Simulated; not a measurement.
# HfBiO: from a guess to a relaxed structure, part 2 of 2

The task: take a trial cell of HfBiO to zero force and stress.

DFT PBE, scalar-relativistic, plane waves, PAW.

### 4 Coarse relaxation, continued

The end of the coarse run is made exact in the group found at a tolerance of 0.06 Å and reduced to its primitive cell.

Contents of input.yaml:

```yaml
crystal:
  lattice:
    - [4.8182089769, 0.0, 0.0]
    - [-2.4091044885, 4.1726913748, 0.0]
    - [0.0, 0.0, 3.2167528865]
  atoms:
    - { symbol: Hf, position: [0.6666666667, 0.3333333333, 0.5] }
    - { symbol: Bi, position: [0.3333333333, 0.6666666667, 0.5] }
    - { symbol: O, position: [0.0, 0.0, 0.0] }
basis:
  ecutwfc: 420
kpoints:
  mp_grid: { grid: [6, 6, 6] }
hamiltonian:
  xc: pbe
scf:
  occupations: { method: gaussian, width: 0.1 }
  lower_state_search: "off"
output:
  forces: true
  stress: true
  eigenvalues: true
relax:
  adjacent_minimum: "off"
  f_tol: 0.04
  max_steps: 70
  cell: { stress_tol: 0.4 }
```

Started as:

```sh
$ dft run input.yaml --threads 1 --pin off --max-ram 2560MiB --backend cpu --events-out ev --progress --plain --runs-dir out
```

Standard output, cut to the lines that bear on the results:

```text
[...]
relax step   4: F+E_penalty+E_count = -28681.42467146 eV  Δ(F+E_penalty+E_count) = +5.183e-4 eV  max|allowed force component| = 3.084e-17 eV/Å  Δτ_max = 0.0000 Å  P = -0.148 GPa  Ω = 64.286 Å³  stress off target by 3.16e-1 GPa  SCF on the basis re-selected at this cell (its energy is not [...]
SCF converged after 6 iterations
Free energy (F): -28681.424671 eV
[...]
E sigma→0 (E₀):  -28681.413569 eV
Entropy (-TS):   -0.022205 eV (-7.402 meV/atom)
Fermi energy:    12.345010 eV
[...]
--- Forces (eV/Å), atoms counted from 1 ---
  atom   1  Hf     0.00000000     0.00000000     0.00000000
  atom   2  Bi    -0.00000000    -0.00000000     0.00000000
  atom   3  O     -0.00000000    -0.00000000     0.00000000
[...]
--- Stress (GPa, compression-positive) ---
       -0.063878      -0.000000       0.000000
       -0.000000      -0.063878       0.000000
        0.000000       0.000000      -0.315777
  P = ⅓ Tr σ = -0.1478 GPa (-1.478 kbar)
--- Band table (eV; the first three rows and the last of 28) ---
[...]
--- Relaxed structure (3 steps of the walk, 2 accepted, 1 SCFs on fresh bases) ---
  F+E_penalty+E_count = -28681.42467146 eV   max|allowed force component| = 3.084e-17 eV/Å   (the final SCF, on the basis selected at the relaxed cell)
  cell:  # Å, volume = 64.2858 Å³
    - [4.84402585972277, 2.9022077856814565e-11, 0.0]
    - [-2.422012929886519, 4.195049451094164, 0.0]
    - [0.0, 0.0, 3.1635263307199657]
  atoms:
    - { symbol: Hf, position: [0.6666666666666667, 0.33333333333333337, 0.49999999999999994] }
    - { symbol: Bi, position: [0.3333333333333333, 0.6666666666666666, 0.49999999999999994] }
    - { symbol: O, position: [2.682217232101113e-34, 9.231116185590831e-35, 0.0] }
```

Wall time 53 s (1 thread of Intel Xeon at 2.50GHz (Skylake/Cascade Lake), shared host); peak memory 0.43 GiB.

### 5 Final relaxation

The end of the coarse run is made exact in the group found at a tolerance of 0.06 Å and reduced to its primitive cell.

Contents of input.yaml:

```yaml
crystal:
  lattice:
    - [4.8440258597, 0.0, 0.0]
    - [-2.4220129299, 4.1950494511, 0.0]
    - [0.0, 0.0, 3.1635263307]
  atoms:
    - { symbol: Hf, position: [0.6666666667, 0.3333333333, 0.5] }
    - { symbol: Bi, position: [0.3333333333, 0.6666666667, 0.5] }
    - { symbol: O, position: [0.0, 0.0, 0.0] }
basis:
  ecutwfc: 420
kpoints:
  mp_grid: { grid: [12, 12, 14] }
hamiltonian:
  xc: pbe
scf:
  occupations: { method: gaussian, width: 0.1 }
output:
  forces: true
  stress: true
  eigenvalues: true
relax:
  adjacent_minimum: "off"
  f_tol: 0.01
  max_steps: 80
  cell: { stress_tol: 0.05 }
```

Started as:

```sh
$ dft run input.yaml --threads 1 --pin off --max-ram 2560MiB --backend cpu --events-out ev --progress --plain --runs-dir out
```

Standard output, cut to the lines that bear on the results:

```text
Warning: RAYON_NUM_THREADS=1 ignored (pool sized by the plan → 1); use --threads N
[...]
[... 5 set-up lines as earlier in the session ...]
[...]
Crystal: 3 atoms, lattice volume = 64.286 Å³
Basis set: ecut = 420 eV, 1265 PW (Γ), exchange–correlation on 72×72×48 points (8 copies of the dense FFT grid, shifted against one another)
Bands: 29, of which v1, the nominal top of the filled ones, is band 24 counted from 1 (23 counted from 0)
[... 2 set-up lines as earlier in the session ...]
k-points: 152 of 2016 (time reversal used)
[...]
--- Stress (GPa, compression-positive) ---
       -0.003924      -0.000000       0.000000
       -0.000000      -0.003924      -0.000000
        0.000000      -0.000000      -0.041804
  P = ⅓ Tr σ = -0.0166 GPa (-0.166 kbar)
--- Band table (eV; the first three rows and the last of 152) ---
[...]
--- Relaxed structure (3 steps of the walk, 2 accepted, 1 SCFs on fresh bases) ---
  F+E_penalty+E_count = -28681.43710753 eV   max|allowed force component| = 1.079e-16 eV/Å   (the final SCF, on the basis selected at the relaxed cell)
  cell:  # Å, volume = 63.9925 Å³
    - [4.844014321915103, 2.8867400959295332e-11, 2.4362410161670043e-30]
    - [-2.4220071609825515, 4.195039459059698, 3.540144088728882e-19]
    - [1.0139480003679245e-34, 2.669656024265085e-19, 3.1491061915254157]
  atoms:
    - { symbol: Hf, position: [0.6666666666666667, 0.33333333333333337, 0.5000000000000001] }
    - { symbol: Bi, position: [0.3333333333333333, 0.6666666666666667, 0.5000000000000001] }
    - { symbol: O, position: [-9.455282990147603e-35, -2.244468775795177e-34, 5.749703483464428e-35] }
```

Run time: 4.8 min. Hardware: 1 thread of Intel Xeon at 2.50GHz (Skylake/Cascade Lake), shared host; peak memory 0.6 GiB.

Step by step:

| step | energy from step 1 (eV/cell) | largest force component (eV/Å) | pressure (GPa) | volume (Å³) |
| --- | --- | --- | --- | --- |
| 1 | 0.0000 | 0.0000 | -0.27 | 64.29 |
| 2 | -0.0005 | 0.0000 | 0.38 | 63.58 |
| 3 | -0.0011 | 0.0000 | -0.01 | 63.99 |
| 4 | -0.0007 | 0.0000 | -0.02 | 63.99 |

Step 1 is the start. Step 4 repeats the geometry before it on a plane-wave basis chosen anew for that cell, so its energy need not be comparable with the rows above. Step 2 was tried and not accepted.

|  | before | after | change |
| --- | --- | --- | --- |
| a (Å) | 4.844 | 4.844 | 0.0 % |
| b (Å) | 4.844 | 4.844 | 0.0 % |
| c (Å) | 3.164 | 3.149 | -0.5 % |
| volume (Å³/atom) | 21.43 | 21.33 | -0.5 % |
| shortest distance (Å) | 2.797 | 2.797 | 0.0 % |
| space group (0.01 Å) | P-6m2 | P-6m2 | same |

Forces and stress were held to the start's 12 operations: a distortion of lower symmetry was not tested.

### 6 Variant: ecutwfc 22.0 Ry

Contents of input.yaml:

```yaml
crystal:
  lattice:
    - [4.8440143219, 0.0, 0.0]
    - [-2.422007161, 4.1950394591, 0.0]
    - [0.0, 0.0, 3.1491061915]
  atoms:
    - { symbol: Hf, position: [0.6666666667, 0.3333333333, 0.5] }
    - { symbol: Bi, position: [0.3333333333, 0.6666666667, 0.5] }
    - { symbol: O, position: [0.0, 0.0, 0.0] }
basis:
  ecutwfc: "22.0 Ry"
kpoints:
  mp_grid: { grid: [12, 12, 14] }
hamiltonian:
  xc: pbe
scf:
  occupations: { method: gaussian, width: 0.1 }
output:
  forces: true
  eigenvalues: true
  stress: true
```

Started as:

```sh
$ dft run input.yaml --threads 1 --pin off --max-ram 2560MiB --backend cpu --events-out ev --progress --plain --runs-dir out
```

Standard output, cut to the lines that bear on the results:

```text
Warning: basis.ecutwfc = 299.325248705868 eV is below the records' recommended 420 eV, and the density's cutoff is lower with it unless basis.ecutrho_ratio is high enough to keep the records' density cutoff: compare with a run at a higher cutoff
Warning: RAYON_NUM_THREADS=1 ignored (pool sized by the plan → 1); use --threads N
[...]
[... 5 set-up lines as earlier in the session ...]
[...]
Crystal: 3 atoms, lattice volume = 63.992 Å³
Basis set: ecut = 299.325248705868 eV, 741 PW (Γ), exchange–correlation on 60×60×36 points (8 copies of the dense FFT grid, shifted against one another)
Bands: 29, of which v1, the nominal top of the filled ones, is band 24 counted from 1 (23 counted from 0)
[... 2 set-up lines as earlier in the session ...]
k-points: 152 of 2016 (time reversal used)
[...]
SCF iter   1: F=—  HF=-28680.809647 eV  |F-HF|=—  |Δ(HF+E_count)|=         —  Δρ=1.08e-2  dr2=7.01e-2  ethr=1.77e-3  ⟨swp⟩=5.0  Hψ=15380  notcnv=0
[...]
SCF iter   8: F=-28680.785837 eV  HF=-28680.785837 eV  |F-HF|=6.53e-9  |Δ(HF+E_count)|=   1.86e-7  Δρ=8.12e-6  dr2=4.84e-8  ethr=2.13e-10  ⟨swp⟩=8.3  Hψ=18237  notcnv=0
[...]
SCF converged after 8 iterations
Free energy (F): -28680.785837 eV
[...]
E sigma→0 (E₀):  -28680.777790 eV
Entropy (-TS):   -0.016093 eV (-5.364 meV/atom)
Fermi energy:    12.420107 eV
[...]
--- Forces (eV/Å), atoms counted from 1 ---
  atom   1  Hf     0.00000000     0.00000000     0.00000000
  atom   2  Bi    -0.00000000    -0.00000000     0.00000000
  atom   3  O     -0.00000000    -0.00000000     0.00000000
[...]
--- Stress (GPa, compression-positive) ---
        0.227979      -0.000000       0.000000
       -0.000000       0.227979       0.000000
        0.000000       0.000000       0.030039
  P = ⅓ Tr σ = 0.1620 GPa (1.620 kbar)
--- Band table (eV; the first three rows and the last of 152) ---
[...]
```

Wall time 32 s (1 thread of Intel Xeon at 2.50GHz (Skylake/Cascade Lake), shared host); peak memory 0.48 GiB.

```csv
run,ending,energy change,pressure (GPa),gap (eV),force (eV/Å),cycles,time
step 5,converged,0,0.0,0.00,0.00,-,4.8 min
variant,converged,+217.1 meV/atom,0.2,0.00,0.00,8,32 s
```

Changing the cutoff moves the energy by +217.1 meV/atom. The lower cutoff gives the higher energy: the smaller basis describes the state less well. The log warns that the cutoff is under what these potentials recommend, so the shift is basis error. The variant is not converged in its settings.

### 7 Outcome

The summary covers parts 1 to 2. Changes of volume or cell count from the first structure of part 1.

| quantity | value |
| --- | --- |
| symmetry at the end (tolerance 0.05 Å) | space group P-6m2 (No. 187) |
| conventional cell | a = 4.844 Å, b = 4.844 Å, c = 3.149 Å, α = 90.00°, β = 90.00°, γ = 120.00° |
| volume | 21.33 Å³/atom |
| energy over the elements (uncorrected; H, N, O, F and Cl as molecules) | +0.48 eV/atom |
| gap on the mesh | none (metal) |

The space group P-6m2 (No. 187) is kept, and the volume per atom grows by 3.4 % from the first guess. With a positive formation energy it can't be a ground state. No finished test with a distortion of lower symmetry is shown, so the end may be a saddle point. The runs treat Bi, Hf without spin-orbit coupling. Spin polarisation is off in the runs that give these values; a magnetic solution could lie lower.
